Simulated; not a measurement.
**Bilayer AlClO: simulated STM**

Aim: relax bilayer AlClO, then simulate its STM images at several biases.

Computed with an electronic-structure code (DFT PBE+D3(BJ), scalar-relativistic, plane waves, PAW, unless a step's input says otherwise).

### Step 1. Starting point

It takes space group Pmmn (No. 59, orthorhombic). The conventional cell has a = 3.610 Å, b = 3.620 Å, c = 29.272 Å, α = 90.00°, β = 90.00°, γ = 90.00°. Cl (site symmetry mm2) has 2 Al at 2.52 Å as nearest neighbours. Al (site symmetry mm2) has 4 O at 1.81 to 2.06 Å and 2 Cl at 2.52 Å as nearest neighbours. O (site symmetry mm2) is surrounded by 4 Al at 1.81 to 2.06 Å.

As a file:

```xyz
12
Lattice="3.6100 0.0000 0.0000 0.0000 3.6200 0.0000 0.0000 0.0000 29.2720" Properties=species:S:1:pos:R:3 pbc="T T T"
Cl    0.0000    0.0000    8.5000
Al    1.8050    0.0000   10.2641
O     1.8050    1.8100   10.3408
O     0.0000    0.0000   11.2612
Al    0.0000    1.8100   11.3379
Cl    1.8050    1.8100   13.1020
Cl    0.0000    0.0000   16.1700
Al    1.8050    0.0000   17.9341
O     1.8050    1.8100   18.0108
O     0.0000    0.0000   18.9312
Al    0.0000    1.8100   19.0079
Cl    1.8050    1.8100   20.7720
```

Two layers cut from the bulk, bulk lattice in the plane.

### Step 2. Relaxing the atoms

input.yaml reads:

```yaml
crystal:
  lattice:
    - [3.61, 0.0, 0.0]
    - [0.0, 3.62, 0.0]
    - [0.0, 0.0, 29.2719999846]
  atoms:
    - { symbol: Cl, position: [0.0, 0.0, 0.2903798854] }
    - { symbol: Al, position: [0.5, 0.0, 0.3506456647] }
    - { symbol: O, position: [0.5, 0.5, 0.3532659218] }
    - { symbol: O, position: [0.0, 0.0, 0.3847089349] }
    - { symbol: Al, position: [0.0, 0.5, 0.387329192] }
    - { symbol: Cl, position: [0.5, 0.5, 0.4475949713] }
    - { symbol: Cl, position: [0.0, 0.0, 0.5524050287] }
    - { symbol: Al, position: [0.5, 0.0, 0.612670808] }
    - { symbol: O, position: [0.5, 0.5, 0.6152910651] }
    - { symbol: O, position: [0.0, 0.0, 0.6467340782] }
    - { symbol: Al, position: [0.0, 0.5, 0.6493543353] }
    - { symbol: Cl, position: [0.5, 0.5, 0.7096201146] }
basis:
  ecutwfc: 420.0
  fft_grid_basis: typed
kpoints:
  mp_grid: { grid: [7, 7, 1] }
hamiltonian:
  xc: pbe
  dispersion: d3bj
  pseudopotentials: { kind: paw }
scf:
  occupations: { method: gaussian, width: 0.05 }
output:
  forces: true
  eigenvalues: true
efield:
  axis: 3
  dipole_correction: true
  ramp_width: 0.04
relax:
  adjacent_minimum: "off"
  f_tol: 0.04
  max_steps: 40
```

Launch:

```console
> dft run input.yaml --threads 1 --pin off --max-ram 2211MiB --backend cpu --events-out ev --progress --plain --runs-dir out
```

The log of the run:

```text
Warning: RAYON_NUM_THREADS=1 ignored (pool sized by the plan → 1); use --threads N
Engine: dft, aarch64-unknown-linux-gnu
Pseudopotentials: kind: paw
Pseudopotential: Cl, paw, valence charge 7, recommended cutoff 420 eV (normal), Cl.paw
Pseudopotential: Al, paw, valence charge 3, recommended cutoff 420 eV (normal), Al.paw
Pseudopotential: O, paw, valence charge 6, recommended cutoff 420 eV (normal), O.paw
Functional definition: PBE
  parameter kappa = 0.804
  parameter beta = 0.06672455060314922
  exchange = pbe_x(kappa = kappa, mu = beta*pi^2/3)
  correlation = pbe_c(beta = beta)
Crystal: 12 atoms, lattice volume = 382.532 Å³
Basis set: ecut = 420 eV, 7437 PW (Γ), exchange–correlation on 50×50×400 points (8 copies of the dense FFT grid, shifted against one another)
Bands: 44, of which v1, the nominal top of the filled ones, is band 32 counted from 1 (31 counted from 0)
Symmetry: 4 space group operations
k-points: 16 of 49
Non-local potential: Cl, projectors of the file, l = 0: 2, l = 1: 2, l = 2: 2
Non-local potential: Al, projectors of the file, l = 0: 2, l = 1: 2, l = 2: 1
Non-local potential: O, projectors of the file, l = 0: 2, l = 1: 2, l = 2: 1
PAW form: soft (Blöchl's): semilocal exchange-correlation on the pseudo side does not see the compensation charge
PAW one-centre angular grid: Cl, 110 points (default); XC on 64 Gauss nodes
PAW one-centre angular grid: Al, 110 points (default); XC on 64 Gauss nodes
PAW one-centre angular grid: O, 110 points (default); XC on 64 Gauss nodes
Initial density: superposition of atomic densities (neutral atoms: chi_scale 0, normalization atom), corrected by the library's trained network
Initial wavefunctions: pseudopotential atomic-orbital guess
Functional: x = pbe(κ = 0.804, μ = 0.2195149727645171), c = pbe(β = 0.06672455060314922)
SCF iter   1: F=—  HF=-8754.482149 eV  |F-HF|=—  |Δ(HF+E_count)|=         —  Δρ=1.33e-3  dr2=5.26e-3  ethr=1.77e-3  p=0.000 e·Å  D=3.42e-14 V/Å  ΔV_dip=-0.00 eV  dr2_dipole=1.84e-8  V_vac-E_F(+/−)=6.17/6.17 eV  ⟨swp⟩=10.1  Hψ=4023  notcnv=0  defer=13
efield: sawtooth ramp at fractional position 0.9800 (placed from the atoms, in the widest stretch of the axis that holds none; the zero of the levels goes with the place), width 0.0400; the density the first Hamiltonian is built on has a dipole p = 0.000 e·Å; the dipole correction subtracts the counter field D = 3.42e-14 V/Å, which shifts the + side's vacuum level by -0.00 eV against the − side's; the planar-averaged density in the ramp window peaks in size at 7.8e-6 e/Å³
preconditioner: auto → Resta (q_TF=auto, 2.025 Å⁻¹)  ε∞=2.2  [insulator: Δε(μ)=3.577 eV  Ē_g=13.653 eV  σ=0.050 eV  W_gap=1.00  n_scr=54 (ndim 8)  ℏωp=15.2 eV  f_vac=0.494  D(μ)=0.00/eV (n_scr^D=0)  ε∞_Penn≈2.2  vacuum switching on, ρ_ref=1.4e-2 e/Å³]
SCF iter   2: F=—  HF=-8754.482532 eV  |F-HF|=—  |Δ(HF+E_count)|=   3.83e-4  Δρ=7.26e-4  dr2=1.21e-3  ethr=8.22e-6  p=0.000 e·Å  D=3.10e-5 V/Å  ΔV_dip=-0.00 eV  dr2_dipole=2.12e-8  V_vac-E_F(+/−)=6.18/6.18 eV  ⟨swp⟩=3.4  Hψ=1761  notcnv=0  defer=73
SCF iter   3: F=—  HF=-8754.483470 eV  |F-HF|=—  |Δ(HF+E_count)|=   9.39e-4  Δρ=3.63e-4  dr2=4.77e-4  ethr=1.90e-6  p=-0.000 e·Å  D=-2.27e-5 V/Å  ΔV_dip=0.00 eV  dr2_dipole=2.02e-8  V_vac-E_F(+/−)=6.18/6.18 eV  ⟨swp⟩=2.1  Hψ=1009  notcnv=0  defer=73
iter 4 did not close the SCF: its close was put off for the readings that it lacked (scf_convergence_deferred on its scf_iter line)
SCF iter   4: F=-8754.483545 eV  HF=-8754.483521 eV  |F-HF|=2.42e-5  |Δ(HF+E_count)|=   5.06e-5  Δρ=9.44e-5  dr2=2.17e-5  ethr=7.46e-7  p=-0.000 e·Å  D=-1.51e-6 V/Å  ΔV_dip=0.00 eV  dr2_dipole=1.27e-11  V_vac-E_F(+/−)=6.18/6.18 eV  ⟨swp⟩=2.1  Hψ=978  notcnv=0  defer=73
iter 5 did not close the SCF: its close was put off for the readings that it lacked (scf_convergence_deferred on its scf_iter line)
SCF iter   5: F=-8754.483547 eV  HF=-8754.483548 eV  |F-HF|=9.24e-7  |Δ(HF+E_count)|=   2.69e-5  Δρ=2.94e-5  dr2=2.97e-6  ethr=3.40e-8  p=-0.000 e·Å  D=-4.37e-6 V/Å  ΔV_dip=0.00 eV  dr2_dipole=7.08e-10  V_vac-E_F(+/−)=6.18/6.18 eV  ⟨swp⟩=3.1  Hψ=1535  notcnv=0  defer=73
SCF iter   6: F=-8754.483549 eV  HF=-8754.483548 eV  |F-HF|=6.28e-7  |Δ(HF+E_count)|=   9.35e-9  Δρ=1.22e-5  dr2=3.94e-7  ethr=4.64e-9  p=0.000 e·Å  D=1.08e-6 V/Å  ΔV_dip=-0.00 eV  dr2_dipole=6.62e-11  V_vac-E_F(+/−)=6.18/6.18 eV  ⟨swp⟩=18.2  Hψ=3941  notcnv=0
SCF 1 converged in 6 iterations: F = -8754.483549 eV  dr2 = 3.94e-7
relax step   1: F+E_penalty+E_count = -8754.48354854 eV  Δ(F+E_penalty+E_count) = +0.000e0 eV  max|allowed force component| = 2.830e0 eV/Å  Δτ_max = 0.0000 Å  (6 SCF iters, dr2 threshold 4.00e-5 eV, accepted)
Initial density: handed on by an earlier stage of this run
Initial wavefunctions: those handed on with the density
iter 1 solved again at ethr=4.07e-4 eV; its pass at ethr=3.10e-3 eV (dr2=2.60e-1 eV) is discarded
SCF iter   1: F=—  HF=-8755.546311 eV  |F-HF|=—  |Δ(HF+E_count)|=         —  Δρ=9.20e-3  dr2=2.62e-1  ethr=4.07e-4  p=0.000 e·Å  D=1.08e-6 V/Å  ΔV_dip=-0.00 eV  dr2_dipole=6.47e-10  V_vac-E_F(+/−)=6.17/6.17 eV  ⟨swp⟩=1.2  Hψ=3346  notcnv=0  defer=101
efield: sawtooth ramp at fractional position 0.9800 (handed on by an earlier solve), width 0.0400; the density the first Hamiltonian is built on has a dipole p = 0.000 e·Å; the dipole correction subtracts the counter field D = 1.08e-6 V/Å, which shifts the + side's vacuum level by -0.00 eV against the − side's; the planar-averaged density in the ramp window peaks in size at 2.2e-6 e/Å³
preconditioner: auto → Resta (q_TF=auto, 2.025 Å⁻¹)  ε∞=2.2  [insulator: Δε(μ)=3.752 eV  Ē_g=13.731 eV  σ=0.050 eV  W_gap=1.00  n_scr=54 (ndim 8)  ℏωp=15.2 eV  f_vac=0.494  D(μ)=0.00/eV (n_scr^D=0)  ε∞_Penn≈2.2  vacuum switching on, ρ_ref=1.4e-2 e/Å³]
SCF iter   2: F=—  HF=-8755.508038 eV  |F-HF|=—  |Δ(HF+E_count)|=   3.83e-2  Δρ=5.00e-3  dr2=5.40e-2  ethr=4.07e-4  p=-0.000 e·Å  D=-3.31e-6 V/Å  ΔV_dip=0.00 eV  dr2_dipole=1.67e-9  V_vac-E_F(+/−)=5.99/5.99 eV  ⟨swp⟩=3.1  Hψ=1080  notcnv=0  defer=101
SCF iter   3: F=—  HF=-8755.510614 eV  |F-HF|=—  |Δ(HF+E_count)|=   2.58e-3  Δρ=2.13e-3  dr2=1.55e-2  ethr=8.44e-5  p=-0.000 e·Å  D=-1.99e-5 V/Å  ΔV_dip=0.00 eV  dr2_dipole=5.48e-9  V_vac-E_F(+/−)=6.02/6.02 eV  ⟨swp⟩=2.0  Hψ=1304  notcnv=0  defer=104
SCF iter   4: F=—  HF=-8755.508818 eV  |F-HF|=—  |Δ(HF+E_count)|=   1.80e-3  Δρ=5.13e-4  dr2=6.92e-4  ethr=2.42e-5  p=-0.000 e·Å  D=-3.68e-6 V/Å  ΔV_dip=0.00 eV  dr2_dipole=9.45e-11  V_vac-E_F(+/−)=6.01/6.01 eV  ⟨swp⟩=2.0  Hψ=1065  notcnv=0  defer=104
SCF iter   5: F=—  HF=-8755.508975 eV  |F-HF|=—  |Δ(HF+E_count)|=   1.58e-4  Δρ=1.91e-4  dr2=1.07e-4  ethr=1.08e-6  p=0.000 e·Å  D=3.44e-7 V/Å  ΔV_dip=-0.00 eV  dr2_dipole=8.02e-11  V_vac-E_F(+/−)=6.01/6.01 eV  ⟨swp⟩=3.4  Hψ=1454  notcnv=0  defer=104
SCF iter   6: F=-8755.508978 eV  HF=-8755.508980 eV  |F-HF|=1.83e-6  |Δ(HF+E_count)|=   4.32e-6  Δρ=6.76e-5  dr2=1.23e-5  ethr=1.56e-7  p=-0.000 e·Å  D=-1.40e-6 V/Å  ΔV_dip=0.00 eV  dr2_dipole=1.48e-11  V_vac-E_F(+/−)=6.01/6.01 eV  ⟨swp⟩=16.8  Hψ=4616  notcnv=0
SCF 2 converged in 6 iterations: F = -8755.508978 eV  dr2 = 1.23e-5
relax step   2: F+E_penalty+E_count = -8755.50897786 eV  Δ(F+E_penalty+E_count) = -1.025e0 eV  max|allowed force component| = 2.167e0 eV/Å  Δτ_max = 0.1941 Å  (6 SCF iters, dr2 threshold 1.00e-4 eV, accepted)
iter 1 solved again at ethr=6.29e-4 eV; its pass at ethr=3.10e-3 eV (dr2=4.03e-1 eV) is discarded
SCF iter   1: F=—  HF=-8756.500642 eV  |F-HF|=—  |Δ(HF+E_count)|=         —  Δρ=5.74e-3  dr2=3.99e-1  ethr=6.29e-4  p=-0.000 e·Å  D=-1.40e-6 V/Å  ΔV_dip=0.00 eV  dr2_dipole=1.80e-9  V_vac-E_F(+/−)=6.04/6.04 eV  ⟨swp⟩=1.7  Hψ=3105  notcnv=0  defer=102
efield: sawtooth ramp at fractional position 0.9800 (handed on by an earlier solve), width 0.0400; the density the first Hamiltonian is built on has a dipole p = -0.000 e·Å; the dipole correction subtracts the counter field D = -1.40e-6 V/Å, which shifts the + side's vacuum level by +0.00 eV against the − side's; the planar-averaged density in the ramp window peaks in size at 3.2e-6 e/Å³
preconditioner: auto → Resta (q_TF=auto, 2.025 Å⁻¹)  ε∞=2.2  [insulator: Δε(μ)=4.168 eV  Ē_g=13.630 eV  σ=0.050 eV  W_gap=1.00  n_scr=54 (ndim 8)  ℏωp=15.2 eV  f_vac=0.488  D(μ)=0.00/eV (n_scr^D=0)  ε∞_Penn≈2.2  vacuum switching on, ρ_ref=1.3e-2 e/Å³]
SCF iter   2: F=—  HF=-8756.424023 eV  |F-HF|=—  |Δ(HF+E_count)|=   7.66e-2  Δρ=4.50e-3  dr2=7.78e-2  ethr=6.24e-4  p=0.000 e·Å  D=2.08e-5 V/Å  ΔV_dip=-0.00 eV  dr2_dipole=5.67e-9  V_vac-E_F(+/−)=5.76/5.76 eV  ⟨swp⟩=3.2  Hψ=1045  notcnv=0  defer=102
SCF iter   3: F=—  HF=-8756.420911 eV  |F-HF|=—  |Δ(HF+E_count)|=   3.11e-3  Δρ=1.88e-3  dr2=1.97e-2  ethr=1.22e-4  p=-0.000 e·Å  D=-4.83e-6 V/Å  ΔV_dip=0.00 eV  dr2_dipole=3.36e-9  V_vac-E_F(+/−)=5.73/5.73 eV  ⟨swp⟩=2.1  Hψ=1308  notcnv=0  defer=108
SCF iter   4: F=—  HF=-8756.420609 eV  |F-HF|=—  |Δ(HF+E_count)|=   3.02e-4  Δρ=7.25e-4  dr2=1.53e-3  ethr=3.08e-5  p=0.000 e·Å  D=1.01e-5 V/Å  ΔV_dip=-0.00 eV  dr2_dipole=5.03e-10  V_vac-E_F(+/−)=5.66/5.66 eV  ⟨swp⟩=2.1  Hψ=1069  notcnv=0  defer=108
SCF iter   5: F=—  HF=-8756.420668 eV  |F-HF|=—  |Δ(HF+E_count)|=   5.89e-5  Δρ=1.88e-4  dr2=8.68e-5  ethr=1.56e-7  p=0.000 e·Å  D=6.00e-6 V/Å  ΔV_dip=-0.00 eV  dr2_dipole=3.32e-11  V_vac-E_F(+/−)=5.67/5.67 eV  ⟨swp⟩=18.4  Hψ=5339  notcnv=0
SCF iter   6: F=-8756.420729 eV  HF=-8756.420728 eV  |F-HF|=1.38e-6  |Δ(HF+E_count)|=   6.02e-5  Δρ=3.72e-5  dr2=4.60e-6  ethr=1.36e-7  p=0.000 e·Å  D=2.13e-6 V/Å  ΔV_dip=-0.00 eV  dr2_dipole=7.76e-11  V_vac-E_F(+/−)=5.67/5.67 eV  ⟨swp⟩=10.0  Hψ=3211  notcnv=0
SCF 3 converged in 6 iterations: F = -8756.420729 eV  dr2 = 4.60e-6
relax step   3: F+E_penalty+E_count = -8756.42072916 eV  Δ(F+E_penalty+E_count) = -9.118e-1 eV  max|allowed force component| = 3.758e-1 eV/Å  Δτ_max = 0.1946 Å  (6 SCF iters, dr2 threshold 1.00e-4 eV, accepted)
[... 9 lines left out ...]
relax step   4: F+E_penalty+E_count = -8756.44841213 eV  Δ(F+E_penalty+E_count) = -2.768e-2 eV  max|allowed force component| = 1.675e-1 eV/Å  Δτ_max = 0.1094 Å  (6 SCF iters, dr2 threshold 8.83e-6 eV, accepted)
[... 9 lines left out ...]
relax step   5: F+E_penalty+E_count = -8756.46312745 eV  Δ(F+E_penalty+E_count) = -1.472e-2 eV  max|allowed force component| = 1.681e-2 eV/Å  Δτ_max = 0.0327 Å  (6 SCF iters, dr2 threshold 1.75e-6 eV, accepted)
iter 1 solved again at ethr=2.68e-10 eV; its pass at ethr=3.10e-3 eV (dr2=1.71e-7 eV) is discarded
SCF iter   1: F=—  HF=-8756.463125 eV  |F-HF|=—  |Δ(HF+E_count)|=         —  Δρ=8.94e-6  dr2=1.73e-7  ethr=2.68e-10  p=0.000 e·Å  D=1.38e-6 V/Å  ΔV_dip=-0.00 eV  dr2_dipole=1.08e-10  V_vac-E_F(+/−)=5.77/5.77 eV  ⟨swp⟩=2.2  Hψ=2024  notcnv=0
efield: sawtooth ramp at fractional position 0.9800 (handed on by an earlier solve), width 0.0400; the density the first Hamiltonian is built on has a dipole p = 0.000 e·Å; the dipole correction subtracts the counter field D = 1.38e-6 V/Å, which shifts the + side's vacuum level by -0.00 eV against the − side's; the planar-averaged density in the ramp window peaks in size at 2.4e-6 e/Å³
preconditioner: auto → Resta (q_TF=auto, 2.025 Å⁻¹)  ε∞=2.3  [insulator: Δε(μ)=4.311 eV  Ē_g=13.439 eV  σ=0.050 eV  W_gap=1.00  n_scr=54 (ndim 8)  ℏωp=15.2 eV  f_vac=0.484  D(μ)=0.00/eV (n_scr^D=0)  ε∞_Penn≈2.3  vacuum switching on, ρ_ref=1.3e-2 e/Å³]
SCF iter   2: F=-8756.463127 eV  HF=-8756.463127 eV  |F-HF|=1.50e-8  |Δ(HF+E_count)|=   2.33e-6  Δρ=4.75e-6  dr2=5.15e-8  ethr=1.56e-10  p=0.000 e·Å  D=3.54e-6 V/Å  ΔV_dip=-0.00 eV  dr2_dipole=4.99e-11  V_vac-E_F(+/−)=5.77/5.77 eV  ⟨swp⟩=3.9  Hψ=3111  notcnv=0
SCF 6 converged in 2 iterations: F = -8756.463127 eV  dr2 = 5.15e-8
relax step   6: F+E_penalty+E_count = -8756.46312750 eV  Δ(F+E_penalty+E_count) = -4.479e-8 eV  max|allowed force component| = 1.676e-2 eV/Å  Δτ_max = 0.0000 Å  (2 SCF iters, accepted)
SCF converged after 2 iterations
Free energy (F): -8756.463127 eV
Harris-Foulkes:  -8756.463127 eV  (|F-HF|=1.50e-8)
Internal energy: -8756.463127 eV  (E = F + TS)
E sigma→0 (E₀):  -8756.463127 eV
Fermi energy:    -0.157897 eV
Dipole field:    D = -0.000003 V/Å  (p = -0.000007 e·Å, saw-weighted, corrected)
Work function:   Φ+ = 5.7681 eV   Φ− = 5.7680 eV
Levels:          The Fermi level and band energies are counted from a zero that moves with the ramp; work functions are not
--- Per-component energies (eV) ---
  E_band       = -502.866227
  E_kinetic    = 1445.828030
  E_local      = -39152.777571  (includes V_loc(G=0)·N_el)
  E_nonlocal   = 338.687536
  E_hartree    = 18996.546199
  E_xc         = -884.609862
  E_vxc        = -983.718976  (∫ρ·V_xc dr)
  E_paw        = -5137.635108  (= ΣΔE_a)
  E_vpaw       = -143.987760  (= ΣTr[D̂ρ^β])
  E_aug_tail   = 0.010316  (compensation charges beyond the density's cutoff)
  E_efield     = 0.000000  (sawtooth field / dipole correction)
  E_vefield    = 0.000000  (∫n·V_field dr)
  E_ewald      = 15639.559330
  E_disp       = -2.071996  (pairwise vdW)
  E_smearing   = -0.000000  (= −TS)
  E_closure    = -0.000000  (closes the sum)
  Σ components = -8756.463127   (vs F -8756.463127, Δ=0.00e0)
--- Forces (eV/Å), atoms counted from 1 ---
  atom   1  Cl     0.00000000     0.00000000    -0.00356689
  atom   2  Al     0.00000000     0.00000000     0.00722173
  atom   3  O      0.00000000     0.00000000    -0.01668119
  atom   4  O      0.00000000     0.00000000    -0.00335386
  atom   5  Al     0.00000000     0.00000000     0.01194903
  atom   6  Cl     0.00000000     0.00000000     0.00209175
  atom   7  Cl     0.00000000     0.00000000    -0.00207506
  atom   8  Al     0.00000000     0.00000000    -0.01203993
  atom   9  O      0.00000000     0.00000000     0.00342973
  atom  10  O      0.00000000     0.00000000     0.01676182
  atom  11  Al     0.00000000     0.00000000    -0.00730919
  atom  12  Cl     0.00000000     0.00000000     0.00358214
  max |Σ_I F_I| component: 1.01e-5 eV/Å
--- Band table (eV; the first three rows and the last of 16) ---
  k-point 0: bands = ["-20.4892", "-20.4886", "-18.6197", "-18.6195", "-15.9063", "-15.7783", "-15.6926", "-15.6000", "-7.3766", "-7.3758", "-6.5208", "-6.3762", "-6.3564", "-6.3526", "-4.9801", "-4.7629", "-4.7543", "-4.7509", "-4.0566", "-3.8827", "-3.8763", "-3.7808", "-3.4791", "-3.3793", "-2.8776", "-2.8656", "-2.7583", "-2.6782", "-2.5044", "-2.4861", "-2.3748", "-2.3695", "1.9972", "2.2992", "2.7758", "2.8447", "4.5550", "4.6276", "4.9412", "5.0983", "5.3375", "5.4100", "6.0921", "6.8688"]
  k-point 1: bands = ["-20.3869", "-20.3863", "-18.6876", "-18.6875", "-15.8703", "-15.7527", "-15.6682", "-15.5854", "-7.6248", "-7.6027", "-6.2210", "-6.2175", "-6.1988", "-6.1069", "-5.6866", "-5.5995", "-4.3418", "-4.2463", "-4.0164", "-3.8874", "-3.8334", "-3.7401", "-3.4651", "-3.3756", "-3.1056", "-3.1004", "-3.0902", "-2.8795", "-2.8624", "-2.7923", "-2.3316", "-2.3134", "2.4248", "2.6465", "3.0174", "3.1067", "4.8089", "4.8419", "4.9191", "4.9319", "5.5325", "5.5982", "6.3042", "7.0312"]
  k-point 2: bands = ["-20.1005", "-20.1001", "-18.9016", "-18.9015", "-15.7747", "-15.6871", "-15.6158", "-15.5619", "-7.8618", "-7.8383", "-6.5763", "-6.5188", "-5.8267", "-5.8238", "-5.6890", "-5.6716", "-4.4554", "-4.4089", "-3.9371", "-3.8868", "-3.7206", "-3.7073", "-3.6760", "-3.6124", "-3.5986", "-3.4382", "-3.3809", "-3.3739", "-3.1017", "-2.9740", "-2.4541", "-2.3697", "3.2716", "3.3719", "3.4814", "3.5890", "4.6289", "4.6323", "5.4451", "5.4999", "6.0825", "6.1315", "6.9301", "7.0002"]
  k-point 15: bands = ["-19.3917", "-19.3915", "-19.2908", "-19.2907", "-15.3462", "-15.3334", "-15.3045", "-15.3044", "-8.6658", "-8.6615", "-8.5478", "-8.5463", "-5.7068", "-5.6842", "-5.5723", "-5.5457", "-5.1462", "-5.1424", "-5.0879", "-5.0774", "-3.9994", "-3.9586", "-3.9416", "-3.8968", "-3.2828", "-3.2441", "-3.1568", "-3.0778", "-2.9574", "-2.9123", "-2.8943", "-2.8745", "4.7665", "4.7935", "4.9094", "4.9177", "5.2493", "5.3528", "5.5101", "5.6511", "7.2685", "7.3903", "7.4027", "7.4280"]
--- Relaxed structure (6 steps of the walk, 6 accepted, 0 SCFs on fresh bases) ---
  F+E_penalty+E_count = -8756.46312750 eV   max|allowed force component| = 1.676e-2 eV/Å
  atoms:
    - { symbol: Cl, position: [0.0, 0.0, 0.28851808191642686] }
    - { symbol: Al, position: [0.5, 0.0, 0.3427162487884725] }
    - { symbol: O, position: [0.5, 0.5, 0.35770404296137387] }
    - { symbol: O, position: [0.0, 0.0, 0.38506573869708133] }
    - { symbol: Al, position: [0.0, 0.5, 0.40000755130095456] }
    - { symbol: Cl, position: [0.5, 0.5, 0.454007535929085] }
    - { symbol: Cl, position: [0.0, 0.0, 0.5459924825050759] }
    - { symbol: Al, position: [0.5, 0.0, 0.599992490104627] }
    - { symbol: O, position: [0.5, 0.5, 0.6149342156574347] }
    - { symbol: O, position: [0.0, 0.0, 0.6422959183416921] }
    - { symbol: Al, position: [0.0, 0.5, 0.6572837859494306] }
    - { symbol: Cl, position: [0.5, 0.5, 0.7114819078483456] }
```

Run time: 2.9 min. Hardware: 1 thread of Arm Neoverse V2, shared host; peak memory 0.57 GiB.

Relaxation path:

```
step  energy from step 1 (eV/cell)  largest force component (eV/Å)
   1                        0.0000                          2.8296
   2                       -1.0254                          2.1665
   3                       -1.9372                          0.3758
   4                       -1.9649                          0.1675
   5                       -1.9796                          0.0168
   6                       -1.9796                          0.0168
```

Step 1 is the start.

The cell repeats along c, and a dipole correction in the vacuum removes the field between the copies.

From the log: gap on the mesh 4.31 eV.

(Part 1 of 2 ends here.)
